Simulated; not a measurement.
# Sr2Fe2S2OF2 (I4/mmm): which magnetic order lies lowest, part 2 of 3

Aim: compare the state of Sr2Fe2S2OF2 (I4/mmm) with parallel moments with one other state at the same geometry.

DFT PBE+U (U_eff = 4 eV on Fe 3d), scalar-relativistic, plane waves, PAW. The steps go on from the part before.

**3. Antiferromagnetic, in the cell as typed**

input.yaml

```yaml
crystal:
  lattice:
    - [-2.0526108895, 2.0526108895, 9.0832036521]
    - [2.0526108895, -2.0526108895, 9.0832036521]
    - [2.0526108895, 2.0526108895, -9.0832036521]
  atoms:
    - { symbol: Sr, position: [0.6716805549, 0.6716805549, 0.0] }
    - { symbol: Sr, position: [0.3283194451, 0.3283194451, 0.0] }
    - { symbol: Fe, position: [0.0, 0.5, 0.5], spin: 4.0 }
    - { symbol: Fe, position: [0.5, 0.0, 0.5], spin: -4.0 }
    - { symbol: S, position: [0.0944117553, 0.0944117553, 0.0] }
    - { symbol: S, position: [0.9055882447, 0.9055882447, 0.0] }
    - { symbol: O, position: [0.5, 0.5, 0.0] }
    - { symbol: F, position: [0.25, 0.75, 0.5] }
    - { symbol: F, position: [0.75, 0.25, 0.5] }
basis:
  ecutwfc: 420
  ecutrho_ratio: 4
kpoints:
  mp_grid: { grid: [6, 6, 6] }
hamiltonian:
  xc: pbe
  hubbard: { sites: [{ species: Fe, l: d, u_eff: 4.0 }] }
scf:
  occupations: { method: gaussian, width: 0.05 }
  lower_state_search: "off"
output:
  forces: true
  stress: true
  eigenvalues: true
  populations: true
  hubbard: { sites: [{ species: Fe, l: d }] }
magnetization:
  spin_polarized: true
checkpoint:
  read: start.run
  write: ck
  compress: false
  write_wavefunctions: false
  write_every: 100000
```

start.run holds the state that an earlier run reached from these same starting moments.

On the command line:

```sh
dft run input.yaml --threads 4 --pin off --max-ram 10240MiB --backend cpu --events-out ev --progress --plain --runs-dir out
```

Output:

```text
Warning: RAYON_NUM_THREADS=4 ignored (pool sized by the plan → 4); use --threads N
basis.fft_grid_basis auto: the FFT boxes are laid along the combinations [[1, 0, 1], [0, 1, 1], [0, 0, 1]] of the cell's own vectors, 4.105, 4.105 and 9.536 Å long. The dense box has 30×30×64 points. Along the cell's own vectors, as sized, it would have 64×64×64, 4.55 times as many. Of the 8 symmetry operations that the crystal satisfies within crystal.symmetry.tolerance (time reversal apart; of a slab, those that keep its plane) the dense box along the cell's own vectors carries 8, and the one as laid loses 6 of those. basis.fft_grid_basis: typed keeps the cell's own vectors: state it where this run's energies or levels are differenced outside the engine with another run's, or held beside a run that keeps those vectors.
Sr: projections on atomic orbitals take those of the free atom [Ar 3d10] 4s2 4p6 5s2, of charge +0.00 (hamiltonian.pseudopotentials.projection_atoms); the dataset's partial waves leave at most 2.8e-6 of an orbital's norm unspanned inside its sphere
Fe: projections on atomic orbitals take those of the free atom [Ne] 3s2 3p6 3d6 4s2, of charge +0.00 (hamiltonian.pseudopotentials.projection_atoms); the dataset's partial waves leave at most 1.1e-6 of an orbital's norm unspanned inside its sphere
S: projections on atomic orbitals take those of the free atom [Ne] 3s2 3p4, of charge +0.00 (hamiltonian.pseudopotentials.projection_atoms); the dataset's partial waves leave at most 1.6e-7 of an orbital's norm unspanned inside its sphere
O: projections on atomic orbitals take those of the free atom [He] 2s2 2p4, of charge +0.00 (hamiltonian.pseudopotentials.projection_atoms); the dataset's partial waves leave at most 1.9e-8 of an orbital's norm unspanned inside its sphere
F: projections on atomic orbitals take those of the free atom [He] 2s2 2p5, of charge +0.00 (hamiltonian.pseudopotentials.projection_atoms); the dataset's partial waves leave at most 1.6e-8 of an orbital's norm unspanned inside its sphere
Engine: dft, x86_64-unknown-linux-gnu
Pseudopotentials: kind: paw
Pseudopotential: Sr, paw, valence charge 10, recommended cutoff 420 eV (normal), Sr.paw
Pseudopotential: Fe, paw, valence charge 16, recommended cutoff 420 eV (normal), Fe.paw
Pseudopotential: S, paw, valence charge 6, recommended cutoff 420 eV (normal), S.paw
Pseudopotential: O, paw, valence charge 6, recommended cutoff 420 eV (normal), O.paw
Pseudopotential: F, paw, valence charge 7, recommended cutoff 420 eV (normal), F.paw
Functional definition: PBE
  parameter kappa = 0.804
  parameter beta = 0.06672455060314922
  exchange = pbe_x(kappa = kappa, mu = beta*pi^2/3)
  correlation = pbe_c(beta = beta)
Crystal: 9 atoms, lattice volume = 153.078 Å³
Basis set: ecut = 420 eV, 2947 PW (Γ), FFT grids on a1+a3, a2+a3, a3, exchange–correlation on 60×60×128 points (8 copies of the dense FFT grid, shifted against one another)
Bands: 56, of which v1, the nominal top of the filled ones, is band 42 counted from 1 (41 counted from 0)
Symmetry: 8 space group operations
Space group: Immm (ITA 71), of the structure as read, at distance tolerance 5.3e-5 Å
Magnetic group: BNS 139.535 (UNI 1195), of the structure as read, at distance tolerance 5.3e-5 Å
k-points: 46 of 216
Non-local potential: Sr, projectors of the file, l = 0: 3, l = 1: 2, l = 2: 2
Non-local potential: Fe, projectors of the file, l = 0: 3, l = 1: 2, l = 2: 3, l = 3: 1
Non-local potential: S, projectors of the file, l = 0: 2, l = 1: 2, l = 2: 2
Non-local potential: O, projectors of the file, l = 0: 2, l = 1: 2, l = 2: 1
Non-local potential: F, projectors of the file, l = 0: 2, l = 1: 2, l = 2: 1
PAW form: soft (Blöchl's): semilocal exchange-correlation on the pseudo side does not see the compensation charge
PAW one-centre angular grid: Sr, 110 points (default); XC on 64 Gauss nodes
PAW one-centre angular grid: Fe, 590 points (default); XC on 64 Gauss nodes
PAW one-centre angular grid: S, 110 points (default); XC on 64 Gauss nodes
PAW one-centre angular grid: O, 110 points (default); XC on 64 Gauss nodes
PAW one-centre angular grid: F, 110 points (default); XC on 64 Gauss nodes
Initial density: read from a saved state, or passed on in memory by an earlier SCF of this step, an earlier step, the calling program or the single point that the run made first
Stability of the state it starts from, as read at its close in the collinear treatment: not read negative (Ritz values of 1 − χ₀K, real part plus size of imaginary part, from 0.35 to 0.60, by its mixing steps under the symmetry group of the SCF that read it); its run was given moments
Starting moments: Σ|m| = 8 μB on 2 of 9 sites; this step starts from the density that it was given
Initial wavefunctions: pseudopotential atomic-orbital guess
Functional: x = pbe(κ = 0.804, μ = 0.2195149727645171), c = pbe(β = 0.06672455060314922)
iter 1 solved again at ethr=1.91e-6 eV; its pass at ethr=3.10e-3 eV (dr2=1.61e-3 eV) is discarded
SCF iter   1: F=—  HF=-20045.818010 eV  |F-HF|=—  |Δ(HF+E_count)|=         —  Δρ=9.51e-6 (↑8.96e-6 ↓9.51e-6)  dr2=4.36e-7  dr2_m=3.83e-8  M=0.000 μB ∫|m|=7.546 μB  β_m=0.30  ethr=1.91e-6  ⟨swp⟩=3.0  Hψ=37684  notcnv=0
eigensolver tolerance schedule: the retry pair's looser diagonalisation over-reported the residual by 3678.73 of it (diagonalisation noise at an unbounded share of the residual, at the tolerance the schedule requests for it); recorded, not acted on — ethr = c·dr2/N_el stays at c = 1.0e-1
preconditioner: auto → Resta (q_TF=auto, 2.469 Å⁻¹)  ε∞=4.3  [insulator: Δε(μ)=2.519 eV  Ē_g=13.153 eV  σ=0.050 eV  W_gap=1.00  n_scr=42 (ndim 8)  ℏωp=24.0 eV  f_vac=0.007  D(μ)=0.00/eV (n_scr^D=0)  ε∞_Penn≈4.3]
spin=Collinear: Resta preconditioning applied to the charge; magnetization (m = ρ↑ − ρ↓) channel mixes plain (no charge-response kernel on spin).
SCF iter   2: F=—  HF=-20045.818007 eV  |F-HF|=—  |Δ(HF+E_count)|=   3.20e-6  Δρ=6.60e-6 (↑6.48e-6 ↓6.60e-6)  dr2=1.71e-7  dr2_m=2.28e-8  M=0.000 μB ∫|m|=7.546 μB  β_m=0.56  ethr=5.20e-10  ⟨swp⟩=3.4  Hψ=11863  notcnv=0
SCF iter   3: F=-20045.818007 eV  HF=-20045.818007 eV  |F-HF|=8.59e-10  |Δ(HF+E_count)|=   5.59e-8  Δρ=3.09e-6 (↑2.99e-6 ↓3.09e-6)  dr2=2.34e-8  dr2_m=3.83e-9  M=0.000 μB ∫|m|=7.546 μB  ethr=1.19e-10  ⟨swp⟩=7.1  Hψ=19848  notcnv=0
SCF 1 converged in 3 iterations: F = -20045.818007 eV  dr2 = 2.34e-8
SCF converged after 3 iterations
Magnetization: 0.0000 μB (42.0000 up, 42.0000 down)
Absolute magnetization: 7.5469 μB (∫|ρ↑−ρ↓|, with the PAW one-centre terms)
Spin contamination: 3.9646 ħ² per cell (⟨S²⟩ above its minimum at these occupations)
Per-site moments (μB) at R_I (Å): [(1.79063235888715e-8, 1.0302201131649225), (1.7906323676317767e-8, 1.0302201131649225), (3.311364245031614, 0.8467019919187501), (-3.3113648352369913, 0.8467019919187501), (5.948494914381293e-7, 1.103378230592882), (5.94849491771484e-7, 1.1033782305928816), (9.461247893067599e-7, 0.8467019919187501), (1.2996702032575059e-8, 1.0302201131649225), (1.2996701963085594e-8, 1.0302201131649225)]
Free energy (F): -20045.818007 eV
Harris-Foulkes:  -20045.818007 eV  (|F-HF|=8.59e-10)
Internal energy: -20045.818007 eV  (E = F + TS)
E sigma→0 (E₀):  -20045.818007 eV
Fermi energy:    9.439565 eV
--- Per-component energies (eV) ---
  E_band       = -935.504152
  E_kinetic    = 1972.768780
  E_local      = -10492.214210  (includes V_loc(G=0)·N_el)
  E_nonlocal   = 1117.015039
  E_hartree    = 4227.481845
  E_xc         = -1005.616518
  E_vxc        = -1095.115348  (∫ρ·V_xc dr)
  E_hubbard    = 1.539825  (on-site DFT+U / exact-exchange correction)
  E_vhub       = -22.177015  (the Hubbard potential's part of the band-sum identity)
  E_paw        = -9891.779874  (= ΣΔE_a)
  E_vpaw       = -870.749984  (= ΣTr[D̂ρ^β])
  E_aug_tail   = 0.008096  (compensation charges beyond the density's cutoff)
  E_ewald      = -5975.020991
  E_smearing   = -0.000000  (= −TS)
  E_closure    = -0.000000  (closes the sum)
  Σ components = -20045.818007   (vs F -20045.818007, Δ=0.00e0)
--- Forces (eV/Å), atoms counted from 1 ---
  atom   1  Sr     0.00000000     0.00000000    -0.00152634
  atom   2  Sr     0.00000000     0.00000000     0.00152634
  atom   3  Fe     0.00000000     0.00000000     0.00000000
  atom   4  Fe     0.00000000     0.00000000    -0.00000000
  atom   5  S      0.00000000     0.00000000     0.00881262
  atom   6  S      0.00000000     0.00000000    -0.00881262
  atom   7  O      0.00000000     0.00000000     0.00000000
  atom   8  F      0.00000000     0.00000000    -0.00000002
  atom   9  F      0.00000000     0.00000000     0.00000002
  max |Σ_I F_I| component: 0.00e0 eV/Å
--- Stress (GPa, compression-positive) ---
       -0.737891       0.000000       0.000000
        0.000000      -0.737913       0.000000
        0.000000       0.000000       0.041622
  P = ⅓ Tr σ = -0.4781 GPa (-4.781 kbar)
--- Band table (eV; the first three rows and the last of 92) ---
[... 4 lines left out ...]
Occupation matrices written to <dir>
--- Löwdin populations: 9 sites ---
  site symbol       q [e]    m [muB]
     0     Sr      8.3267     0.0000
     1     Sr      8.3267     0.0000
     2     Fe     14.9186     3.6096
     3     Fe     14.9186    -3.6096
     4      S      7.0825     0.0000
     5      S      7.0825     0.0000
     6      O      7.0744     0.0000
     7      F      7.7764     0.0000
     8      F      7.7764     0.0000
  spilling = 0.008536 (of n_electrons = 84.000000)
--- Occupation matrices: 2 shells (run DFT+U table (all-electron-ortho-atomic); ε = 7.43e-3) ---
  Fe2 d_3D: site group D2h (mmm)
  Fe2 d_3D up     Tr n = 4.9651  λ = 0.986 0.992 0.993 0.995 0.999  [5× z2 0.20 Ag(0.40)]
  Fe2 d_3D dn     Tr n = 1.3490  λ = 0.047 0.055 0.107 0.162 0.978  [yz 1.00 B2g(1.00) | xy 1.00 B1g(1.00) | xz 1.00 B3g(1.00) | x2-y2 0.80 Ag(1.00) | z2 0.80 Ag(1.00)]
  Fe3 d_3D: site group D2h (mmm)
  Fe3 d_3D up     Tr n = 1.3490  λ = 0.047 0.055 0.107 0.162 0.978  [xz 1.00 B2g(1.00) | xy 1.00 B1g(1.00) | yz 1.00 B3g(1.00) | x2-y2 0.80 Ag(1.00) | z2 0.80 Ag(1.00)]
  Fe3 d_3D dn     Tr n = 4.9651  λ = 0.986 0.992 0.993 0.995 0.999  [5× z2 0.20 Ag(0.40)]
  Tr n, λ and their labels are of the run-group-symmetrised matrices; stabiliser: 16 of 32 elements of G0×{1,Θ} (closed), max defect 2.6e-6 at τ = 1.6e-3
```

Wall time 26 s (4 threads of Intel Xeon at 2.50GHz (Skylake/Cascade Lake), shared host); peak memory 1.1 GiB.

This gives: volume 17.009 Å³/atom, pressure -0.48 GPa, gap on the mesh 2.52 eV, moments in the atoms' spheres Fe 3.31, -3.31 μB.

In this order, neighbours among magnetic atoms: 0 of 4 parallel, 4 of 4 parallel (shell by shell, nearest first).

**4. The orders side by side**

| order | above the lowest (meV/atom) | largest moment (μB) | pressure (GPa) | gap on the mesh (eV) | order kept |
| --- | --- | --- | --- | --- | --- |
| ferromagnetic | 12.0 | 3.34 | 0.0 | 1.28 | yes |
| antiferromagnetic, in the cell as typed | 0.0 | 3.31 | -0.5 | 2.52 | yes |

The first row is the run of the earlier session that started with parallel moments (-2227.3011 eV/atom).

The work goes on in this order: antiferromagnetic, in the cell as typed, the lowest.

[end of part 2 of 3]
